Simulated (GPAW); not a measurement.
The system is ZrTiS4.

```
Zr Ti S
1.0
     3.57054    0.00000    0.00000
    -1.78527    3.09218    0.00000
     0.00000    0.00000   12.29576
Zr Ti S
1 1 4
Direct
  0.00000 0.00000 0.50000
  0.00000 0.00000 0.00000
  0.33333 0.66667 0.11024
  0.33333 0.66667 0.62336
  0.66667 0.33333 0.37664
  0.66667 0.33333 0.88976
```

The cell comes from a database or a generator and needn't be the stable form of this composition.

Base run:

- Program: GPAW 26.7.0
- Functional: PBEsol
- Potentials or basis: PAW data sets generated in the run's folder for this functional
- Cutoff: 600 eV
- Basis: pw
- k mesh: 6 × 6 × 2
- Occupations: fermi-dirac, width 0.05 eV
- Spin: no spin polarisation

Its results: band gap on the k mesh 0.39 eV, indirect (least direct gap 0.50 eV); pressure -3.7 GPa; largest force 0.445 eV/Å.

The run is repeated on the same cell with these changes: functional from PBEsol to LDA; potentials or basis from PAW data sets generated in the run's folder for this functional to the program's PAW data sets (release 1.2.1) made for this functional. What comes out?

Band gap on the k mesh 0.34 eV, indirect (least direct gap 0.45 eV); pressure -6.0 GPa; largest force 0.625 eV/Å.

Caveats: this functional lacks dispersion, which binds the layers, so the pressure and a relaxed spacing across them are unreliable (some runs).

Wall times with 6 atoms in the input: LDA band structure, 6.1 min; PBEsol band structure, 6.2 min. They ran on one thread of Arm Neoverse V2. Each time covers all that its run computed. The hosts were shared with other jobs, which can slow a run.
